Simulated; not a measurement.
**Si: a Si vacancy**

What does a Si vacancy do to the electrons of Si? The defect is relaxed in a supercell and its densities are compared with the perfect crystal's.

Program: an electronic-structure code. Level of theory: DFT PBE, scalar-relativistic, plane waves, PAW. These are calculated values, not measurements.

### 1 The system as given

It takes space group P6_3/mmc (No. 194, hexagonal). Conventional cell: a = 3.795 Å, b = 3.795 Å, c = 12.710 Å, α = 90.00°, β = 90.00°, γ = 120.00°. Around Si (site symmetry 3m) lie 4 Si at 2.33 to 2.38 Å.

As a file:

```
CELL_PARAMETERS angstrom
7.58960 0.00000 0.00000
-3.79480 6.57279 0.00000
0.00000 0.00000 12.70990
ATOMIC_POSITIONS crystal
Si 0.00000 0.00000 0.40620
Si 0.00000 0.50000 0.40620
Si 0.50000 0.00000 0.40620
Si 0.50000 0.50000 0.40620
Si 0.00000 0.00000 0.90620
Si 0.00000 0.50000 0.90620
Si 0.50000 0.00000 0.90620
Si 0.50000 0.50000 0.90620
Si 0.00000 0.00000 0.09380
Si 0.00000 0.50000 0.09380
Si 0.50000 0.00000 0.09380
Si 0.50000 0.50000 0.09380
Si 0.00000 0.00000 0.59380
Si 0.00000 0.50000 0.59380
Si 0.50000 0.00000 0.59380
Si 0.50000 0.50000 0.59380
Si 0.16667 0.33333 0.34370
Si 0.16667 0.83333 0.34370
Si 0.66667 0.33333 0.34370
Si 0.66667 0.83333 0.34370
Si 0.33333 0.16667 0.84370
Si 0.33333 0.66667 0.84370
Si 0.83333 0.16667 0.84370
Si 0.83333 0.66667 0.84370
Si 0.16667 0.33333 0.15630
Si 0.16667 0.83333 0.15630
Si 0.66667 0.33333 0.15630
Si 0.66667 0.83333 0.15630
Si 0.33333 0.16667 0.65630
Si 0.33333 0.66667 0.65630
Si 0.83333 0.16667 0.65630
Si 0.83333 0.66667 0.65630
```

The runs take a perfect supercell of 32 atoms; the defect goes to fractional position (0.000, 0.000, 0.406).

### 2 The perfect supercell

Input file input.yaml:

```yaml
crystal:
  lattice:
    - [7.5896, 0.0, 0.0]
    - [-3.7948, 6.572786, 0.0]
    - [0.0, 0.0, 12.7099]
  atoms:
    - { symbol: Si, position: [0.0, 0.0, 0.4062] }
    - { symbol: Si, position: [0.0, 0.5, 0.4062] }
    - { symbol: Si, position: [0.5, 0.0, 0.4062] }
    - { symbol: Si, position: [0.5, 0.5, 0.4062] }
    - { symbol: Si, position: [0.0, 0.0, 0.9062] }
    - { symbol: Si, position: [0.0, 0.5, 0.9062] }
    - { symbol: Si, position: [0.5, 0.0, 0.9062] }
    - { symbol: Si, position: [0.5, 0.5, 0.9062] }
    - { symbol: Si, position: [0.0, 0.0, 0.0938] }
    - { symbol: Si, position: [0.0, 0.5, 0.0938] }
    - { symbol: Si, position: [0.5, 0.0, 0.0938] }
    - { symbol: Si, position: [0.5, 0.5, 0.0938] }
    - { symbol: Si, position: [0.0, 0.0, 0.5938] }
    - { symbol: Si, position: [0.0, 0.5, 0.5938] }
    - { symbol: Si, position: [0.5, 0.0, 0.5938] }
    - { symbol: Si, position: [0.5, 0.5, 0.5938] }
    - { symbol: Si, position: [0.166667, 0.333333, 0.3437] }
    - { symbol: Si, position: [0.166667, 0.833333, 0.3437] }
    - { symbol: Si, position: [0.666667, 0.333333, 0.3437] }
    - { symbol: Si, position: [0.666667, 0.833333, 0.3437] }
    - { symbol: Si, position: [0.333333, 0.166667, 0.8437] }
    - { symbol: Si, position: [0.333333, 0.666667, 0.8437] }
    - { symbol: Si, position: [0.833333, 0.166667, 0.8437] }
    - { symbol: Si, position: [0.833333, 0.666667, 0.8437] }
    - { symbol: Si, position: [0.166667, 0.333333, 0.1563] }
    - { symbol: Si, position: [0.166667, 0.833333, 0.1563] }
    - { symbol: Si, position: [0.666667, 0.333333, 0.1563] }
    - { symbol: Si, position: [0.666667, 0.833333, 0.1563] }
    - { symbol: Si, position: [0.333333, 0.166667, 0.6563] }
    - { symbol: Si, position: [0.333333, 0.666667, 0.6563] }
    - { symbol: Si, position: [0.833333, 0.166667, 0.6563] }
    - { symbol: Si, position: [0.833333, 0.666667, 0.6563] }
basis:
  ecutwfc: 420
  fft_grid_basis: typed
kpoints:
  mp_grid: { grid: [3, 3, 1] }
hamiltonian:
  xc: pbe
  pseudopotentials: { kind: paw }
scf:
  occupations: { method: gaussian, width: 0.05 }
output:
  forces: true
  stress: false
  eigenvalues: true
  bader: false
  write_density: true
  volumetric_format: npy
```

The run is started by

```bash
$ dft run input.yaml --threads 4 --pin off --max-ram 10240MiB --backend cpu --events-out ev --progress --plain --runs-dir out
```

Standard output (excerpt; [...] marks lines left out):

```text
Warning: the atoms were moved onto the symmetric positions of the space group found under crystal.symmetry.tolerance 1.0e-5 (fractional; no operation is sought that the atoms, as they stand in a round, miss by more than twice it, and no atom is moved by as much as it), and the run uses [...]
Warning: RAYON_NUM_THREADS=4 ignored (pool sized by the plan → 4); use --threads N
[...]
Pseudopotentials: kind: paw
Pseudopotential: Si, paw, valence charge 4, recommended cutoff 420 eV (normal), Si.paw
Functional definition: PBE
[...]
Crystal: 32 atoms, lattice volume = 634.031 Å³
Basis set: ecut = 420 eV, 12427 PW (Γ), exchange–correlation on 108×108×180 points (8 copies of the dense FFT grid, shifted against one another)
Bands: 96, of which v1, the nominal top of the filled ones, is band 64 counted from 1 (63 counted from 0)
Symmetry: 96 space group operations
[...]
k-points: 3 of 9
[...]
SCF iter   1: F=—  HF=-20345.171986 eV  |F-HF|=—  |Δ(HF+E_count)|=         —  Δρ=1.22e-3  dr2=1.93e-2  ethr=1.77e-3  ⟨swp⟩=6.7  Hψ=1359  notcnv=0  defer=10
[...]
SCF iter   6: F=-20345.176072 eV  HF=-20345.176072 eV  |F-HF|=5.98e-9  |Δ(HF+E_count)|=   9.32e-7  Δρ=1.34e-6  dr2=1.14e-8  ethr=7.81e-11  ⟨swp⟩=11.0  Hψ=1083  notcnv=0
[...]
SCF converged after 6 iterations
Free energy (F): -20345.176072 eV
[...]
E sigma→0 (E₀):  -20345.176072 eV
Fermi energy:    6.765511 eV
[...]
--- Forces (eV/Å), atoms counted from 1 ---
  atom   1  Si     0.00000000    -0.00000000     0.40611994
  atom   2  Si     0.00000000    -0.00000000     0.40611994
  atom   3  Si     0.00000000    -0.00000000     0.40611994
  atom   4  Si     0.00000000    -0.00000000     0.40611994
  atom   5  Si     0.00000000     0.00000000     0.40611994
  atom   6  Si    -0.00000000     0.00000000     0.40611994
  atom   7  Si     0.00000000     0.00000000     0.40611994
  atom   8  Si     0.00000000     0.00000000     0.40611994
[...]
--- Band table (eV) ---
[...]
```

It took 2.9 s on 4 threads of Arm Neoverse V2, shared host; peak memory 1.3 GiB.

(Continued in part 2 of 4.)
